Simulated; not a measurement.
# Si2H6O3: one molecule under many settings

Aim: run Si2H6O3 under a spread of inputs, and see what each costs and gives.

Program: an electronic-structure code, Gaussian basis. Level of theory: the settings change from run to run. These are calculated values, not measurements.

## 1. The geometry

The structure was relaxed beforehand with PBE0-D4 in a triple-zeta def2 set.

SMILES `O[SiH2][SiH](O)O`, 11 atoms, charge 0, spin multiplicity 1.

Atoms are counted from 1 here; the program's logs count them from 0.

Bond lengths: O1–Si2 1.653 Å, O1–H6 0.961 Å, Si2–Si3 2.354 Å, Si2–H7 1.486 Å, Si2–H8 1.494 Å, Si3–O4 1.647 Å, Si3–O5 1.658 Å, Si3–H9 1.485 Å, O4–H10 0.959 Å, O5–H11 0.959 Å. Angles: Si2–O1–H6 113.8°, O1–Si2–Si3 106.8°, O1–Si2–H7 108.9°, O1–Si2–H8 111.0°, Si3–Si2–H7 113.5°, Si3–Si2–H8 109.6°, H7–Si2–H8 107.2°, Si2–Si3–O4 114.5°, Si2–Si3–O5 98.7°, Si2–Si3–H9 117.8°, O4–Si3–O5 113.3°, O4–Si3–H9 103.0°, O5–Si3–H9 109.9°, Si3–O4–H10 117.4°, Si3–O5–H11 118.6°.

## 2. r2SCANh/ANO-RCC-VTZP

Set apart from the defaults: relativity set to none.

Input file in.yaml:

```yaml
crystal:
  periodic: [false, false, false]
  atoms:
    - {symbol: O, position_ang: [-0.668700, 1.990678, 0.967245]}
    - {symbol: Si, position_ang: [0.619336, 1.346036, 0.155956]}
    - {symbol: Si, position_ang: [0.241803, -0.972999, 0.015334]}
    - {symbol: O, position_ang: [0.571212, -1.631520, -1.457434]}
    - {symbol: O, position_ang: [-1.372183, -0.987788, 0.394878]}
    - {symbol: H, position_ang: [-1.419880, 1.395567, 1.038520]}
    - {symbol: H, position_ang: [1.869008, 1.701574, 0.878072]}
    - {symbol: H, position_ang: [0.726555, 1.919540, -1.219533]}
    - {symbol: H, position_ang: [0.989011, -1.853785, 0.949072]}
    - {symbol: H, position_ang: [0.312757, -1.130848, -2.233143]}
    - {symbol: H, position_ang: [-1.803621, -1.833555, 0.531633]}
basis:
  gaussian: {orbitals: ANO-RCC-VTZP}
hamiltonian: {xc: {name: r2SCANh}, pseudopotentials: {relativity: none}}
```

Launch:

```bash
$ dft run in.yaml --threads 4 --pin off --events-out ev --progress --plain --max-ram 10444MiB
```

The program printed:

```text
Functional definition: r2SCANh
  name "r2SCANh"
  cite "Bursch, Neugebauer, Ehlert & Grimme, J. Chem. Phys. 156, 134105 (2022) doi:10.1063/5.0086040"
  cite "Furness, Kaplan, Ning, Perdew & Sun, J. Phys. Chem. Lett. 11, 8208 (2020) doi:10.1021/acs.jpclett.0c02405"
  cite "Furness, Kaplan, Ning, Perdew & Sun, J. Phys. Chem. Lett. 11, 9248 (2020) doi:10.1021/acs.jpclett.0c03077"
  parent r2scan
  parameter a = 0.1
  parameter k0 = 0.174
  parameter k1 = 0.065
  parameter a1 = 4.9479
  exchange = (1 - a)*r2scan_x(k0 = k0, k1 = k1, a1 = a1) + a*exact_x
  correlation = r2scan_c
1680 factors; their error is unknown
mean field evaluation 1: about -21976.4116 eV, gradient 9.0e1 eV
mean field evaluation 2: about -21944.7917 eV, gradient 1.6e2 eV
mean field evaluation 4: about -21988.9874 eV, gradient 7.0e0 eV
mean field evaluation 8: about -21989.1111 eV, gradient 2.8e-1 eV
mean field evaluation 16: about -21989.1112 eV, gradient 1.0e-5 eV
mean field -21989.11122640 eV, -808.0849328151 hartree, gradient 9.9e-6 eV, S^2 0.000000; 0 other end points of the search recorded, 0 dependent functions left out
reference -21989.11124907 eV, -808.0849336484 hartree; 29, 29 occupied and 213, 213 virtual orbitals, 1680 factors
WARN: the results are in doubt because the basis set is contracted for relativity, which is off
Total energy: -21989.11124907 eV, -808.0849336484 hartree
In doubt: the basis set is contracted for relativity, which is off
```

Wall time 9 s (4 threads of Arm Neoverse V2, shared host); peak memory 0.67 GiB.

## 3. r2SCAN0/ANO-RCC-VTZP

Set apart from the defaults: density fitting with cc-pVTZ-jkfit, D3(BJ) with three-body dispersion, the search for lower states set to light.

Edit in.yaml of step 2 so:

```diff
@@ -15,3 +15,4 @@
 basis:
-  gaussian: {orbitals: ANO-RCC-VTZP}
-hamiltonian: {xc: {name: r2SCANh}, pseudopotentials: {relativity: none}}
+  gaussian: {orbitals: ANO-RCC-VTZP, fitting: {mean_field: cc-pVTZ-jkfit}}
+hamiltonian: {xc: {name: r2SCAN0}, dispersion: d3bjatm}
+scf: {lower_state_search: light}
```

Same command.

The program printed, shortened:

```text
Functional definition: r2SCAN0
  name "r2SCAN0"
  cite "Bursch, Neugebauer, Ehlert & Grimme, J. Chem. Phys. 156, 134105 (2022) doi:10.1063/5.0086040"
  cite "Furness, Kaplan, Ning, Perdew & Sun, J. Phys. Chem. Lett. 11, 8208 (2020) doi:10.1021/acs.jpclett.0c02405"
  cite "Furness, Kaplan, Ning, Perdew & Sun, J. Phys. Chem. Lett. 11, 9248 (2020) doi:10.1021/acs.jpclett.0c03077"
  parent r2scan
[...]
659 factors; integrals over basis functions are off by at most 4.4e-1 eV
[...]
mean field -22033.35303409 eV, -809.7107892596 hartree, gradient 8.4e-6 eV, S^2 0.000000; 0 other end points of the search recorded, 0 dependent functions left out
reference -22033.35305325 eV, -809.7107899638 hartree; 29, 29 occupied and 213, 213 virtual orbitals, 659 factors
Total energy: -22033.43166755 eV, -809.7136789860 hartree
Relativity: scalar
```

It took 8 s on 4 threads of Arm Neoverse V2, shared host.

## 4. PBEsol/cc-pVTZ

This run has high accuracy.

Edit in.yaml of step 3 so:

```diff
@@ -15,4 +15,5 @@
 basis:
-  gaussian: {orbitals: ANO-RCC-VTZP, fitting: {mean_field: cc-pVTZ-jkfit}}
-hamiltonian: {xc: {name: r2SCAN0}, dispersion: d3bjatm}
-scf: {lower_state_search: light}
+  gaussian: {orbitals: cc-pVTZ}
+hamiltonian: {xc: {name: PBEsol}}
+accuracy: high
+output: {forces: true}
```

Same command.

The program printed, shortened:

```text
Functional definition: PBEsol
  name "PBEsol"
  cite "Perdew et al., Phys. Rev. Lett. 100, 136406 (2008) doi:10.1103/PhysRevLett.100.136406"
  cite "Perdew, Burke & Ernzerhof, Phys. Rev. Lett. 77, 3865 (1996) doi:10.1103/PhysRevLett.77.3865"
  parent pbesol
[...]
4304 factors; integrals over basis functions are off by at most 2.3e-8 eV
[...]
mean field -21936.12234558 eV, -806.1376273625 hartree, gradient 3.9e-8 eV, S^2 0.000000; 0 other end points of the search recorded, 0 dependent functions left out
[...]
reference -21936.12235001 eV, -806.1376275253 hartree; 29, 29 occupied and 213, 213 virtual orbitals, 4304 factors
Total energy: -21936.12235001 eV, -806.1376275253 hartree
Atom 0 at    -0.668700     1.990678     0.967245 Å, force     0.020352     0.623081     0.249695 eV/Å
Atom 1 at     0.619336     1.346036     0.155956 Å, force     0.123974    -0.352514    -0.136890 eV/Å
Atom 2 at     0.241803    -0.972999     0.015334 Å, force     0.236441     0.334447     0.167394 eV/Å
Atom 3 at     0.571212    -1.631520    -1.457434 Å, force     0.293015    -0.574048    -0.018447 eV/Å
Atom 4 at    -1.372183    -0.987788     0.394878 Å, force    -0.264593     0.577591     0.047538 eV/Å
Atom 5 at    -1.419880     1.395567     1.038520 Å, force    -0.426416    -0.409360     0.022498 eV/Å
Atom 6 at     1.869008     1.701574     0.878072 Å, force     0.226043     0.069028     0.129974 eV/Å
Atom 7 at     0.726555     1.919540    -1.219533 Å, force     0.033981     0.100048    -0.251262 eV/Å
Atom 8 at     0.989011    -1.853785     0.949072 Å, force     0.157502    -0.179979     0.147128 eV/Å
Atom 9 at     0.312757    -1.130848    -2.233143 Å, force    -0.151210     0.321848    -0.449767 eV/Å
Atom 10 at    -1.803621    -1.833555     0.531633 Å, force    -0.249091    -0.510143     0.092138 eV/Å
Dipole moment:    -0.272005    -0.321871    -0.158393 e Å
```

It took 15 s on 4 threads of Arm Neoverse V2, shared host; peak memory 1.5 GiB.

Largest force 0.672 eV/Å, dipole 2.16 D.

## 5. BLYP/def2-TZVP

Set apart from the defaults: charge +1, multiplicity 2, restricted open-shell orbitals.

Edit in.yaml of step 4 so:

```diff
@@ -15,5 +15,6 @@
 basis:
-  gaussian: {orbitals: cc-pVTZ}
-hamiltonian: {xc: {name: PBEsol}}
-accuracy: high
+  gaussian: {orbitals: def2-TZVP}
+total_charge: 1
+magnetization: {spin_polarized: false, initial_magnetization: 1}
+hamiltonian: {xc: {name: BLYP}}
 output: {forces: true}
```

The command is unchanged.

The program printed, shortened:

```text
Functional definition: BLYP
  name "BLYP"
  cite "Becke, Phys. Rev. A 38, 3098 (1988) doi:10.1103/PhysRevA.38.3098"
  cite "Lee, Yang & Parr, Phys. Rev. B 37, 785 (1988) doi:10.1103/PhysRevB.37.785"
[...]
1221 factors; their error is unknown
[...]
mean field -21990.46629245 eV, -808.1347305740 hartree, gradient 2.3e-5 eV, S^2 0.750000; 5 other end points of the search recorded, 0 dependent functions left out
[...]
reference -21990.46667269 eV, -808.1347445476 hartree; 29, 28 occupied and 174, 175 virtual orbitals, 1221 factors
Total energy: -21990.46667269 eV, -808.1347445476 hartree
Atom 0 at    -0.668700     1.990678     0.967245 Å, force     0.824113    -0.643736    -0.040867 eV/Å
Atom 1 at     0.619336     1.346036     0.155956 Å, force     1.048626     2.954648     0.344013 eV/Å
Atom 2 at     0.241803    -0.972999     0.015334 Å, force    -1.423263    -2.779968    -0.325557 eV/Å
Atom 3 at     0.571212    -1.631520    -1.457434 Å, force     0.554359     0.656099     0.896626 eV/Å
Atom 4 at    -1.372183    -0.987788     0.394878 Å, force     1.075006     1.080122     0.012329 eV/Å
Atom 5 at    -1.419880     1.395567     1.038520 Å, force    -1.227416    -0.079893     0.110356 eV/Å
Atom 6 at     1.869008     1.701574     0.878072 Å, force    -0.016239    -0.376155     0.053408 eV/Å
Atom 7 at     0.726555     1.919540    -1.219533 Å, force    -0.247190    -0.490273    -0.333190 eV/Å
Atom 8 at     0.989011    -1.853785     0.949072 Å, force     0.363505     0.337226     0.349899 eV/Å
Atom 9 at     0.312757    -1.130848    -2.233143 Å, force    -0.331517     0.017877    -1.089078 eV/Å
Atom 10 at    -1.803621    -1.833555     0.531633 Å, force    -0.619984    -0.675947     0.022063 eV/Å
Dipole moment:    -0.001458    -0.174155    -0.155615 e Å
```

It took 7 s on 4 threads of Arm Neoverse V2, shared host.

Largest force 3.154 eV/Å.

## 6. wB97X/def2-TZVPD

Options: atoms shaken by 0.08 Å, high accuracy, the search for lower states set to full.

Input file in.yaml:

```yaml
crystal:
  periodic: [false, false, false]
  atoms:
    - {symbol: O, position_ang: [-0.681619, 2.032311, 0.955670]}
    - {symbol: Si, position_ang: [0.604533, 1.245883, 0.096911]}
    - {symbol: Si, position_ang: [0.405262, -1.086545, -0.012984]}
    - {symbol: O, position_ang: [0.547640, -1.560304, -1.496491]}
    - {symbol: O, position_ang: [-1.313637, -0.955518, 0.375505]}
    - {symbol: H, position_ang: [-1.335491, 1.428744, 0.971355]}
    - {symbol: H, position_ang: [1.961968, 1.598989, 0.929048]}
    - {symbol: H, position_ang: [0.703566, 1.866438, -1.266193]}
    - {symbol: H, position_ang: [0.869027, -1.758014, 0.980093]}
    - {symbol: H, position_ang: [0.370590, -1.131209, -2.271408]}
    - {symbol: H, position_ang: [-1.860867, -1.602868, 0.464897]}
basis:
  gaussian: {orbitals: def2-TZVPD}
hamiltonian: {xc: {name: wB97X}}
accuracy: high
scf: {lower_state_search: full}
output: {forces: true}
```

Launched as before.

The program printed, shortened:

```text
Functional definition: wB97X
  name "wB97X"
  cite "Chai & Head-Gordon, J. Chem. Phys. 128, 084106 (2008) doi:10.1063/1.2834918"
  cite "Becke, J. Chem. Phys. 107, 8554 (1997) doi:10.1063/1.475007"
[...]
  # The coefficients of nought are those of the uniform gas.
[...]
      + exact_x_lr(omega)
[...]
      + integral(e_c_pw_opposite_spin*poly(b97_u_opposite, 1, cos1, cos2, cos3, cos4))
4276 factors; integrals over basis functions are off by at most 5.1e-9 eV
693 factors; integrals over basis functions are off by at most 1.9e-9 eV
[...]
mean field -21997.48414369 eV, -808.3926318504 hartree, gradient 6.1e-8 eV, S^2 0.000000; 0 other end points of the search recorded, 0 dependent functions left out
[...]
reference -21997.48413815 eV, -808.3926316469 hartree; 29, 29 occupied and 231, 231 virtual orbitals, 4276 factors
Total energy: -21997.48413815 eV, -808.3926316469 hartree
[...]
Atom 1 at     0.604533     1.245883     0.096911 Å, force     1.180640     1.785682     1.913552 eV/Å
Atom 2 at     0.405262    -1.086545    -0.012984 Å, force    -5.798468     5.187168    -1.459797 eV/Å
Atom 3 at     0.547640    -1.560304    -1.496491 Å, force     1.517000    -3.230960     0.807257 eV/Å
Atom 4 at    -1.313637    -0.955518     0.375505 Å, force     6.810477     6.061662    -1.227120 eV/Å
Atom 5 at    -1.335491     1.428744     0.971355 Å, force    -4.022834    -3.101885     0.382086 eV/Å
Atom 6 at     1.961968     1.598989     0.929048 Å, force    -1.516497    -0.241842    -1.086596 eV/Å
Atom 7 at     0.703566     1.866438    -1.266193 Å, force     0.027826    -0.185039     0.196386 eV/Å
Atom 8 at     0.869027    -1.758014     0.980093 Å, force     2.539002    -3.378870     3.579043 eV/Å
Atom 9 at     0.370590    -1.131209    -2.271408 Å, force    -0.652407     1.691803    -2.680810 eV/Å
Atom 10 at    -1.860867    -1.602868     0.464897 Å, force    -5.063358    -6.342667     0.866354 eV/Å
Dipole moment:     0.015786    -0.659592    -0.359943 e Å
```

Wall time 48 s (4 threads of Arm Neoverse V2, shared host); peak memory 2.6 GiB.

Largest force 9.200 eV/Å, dipole 3.61 D.

(Continued in part 2 of 2.)
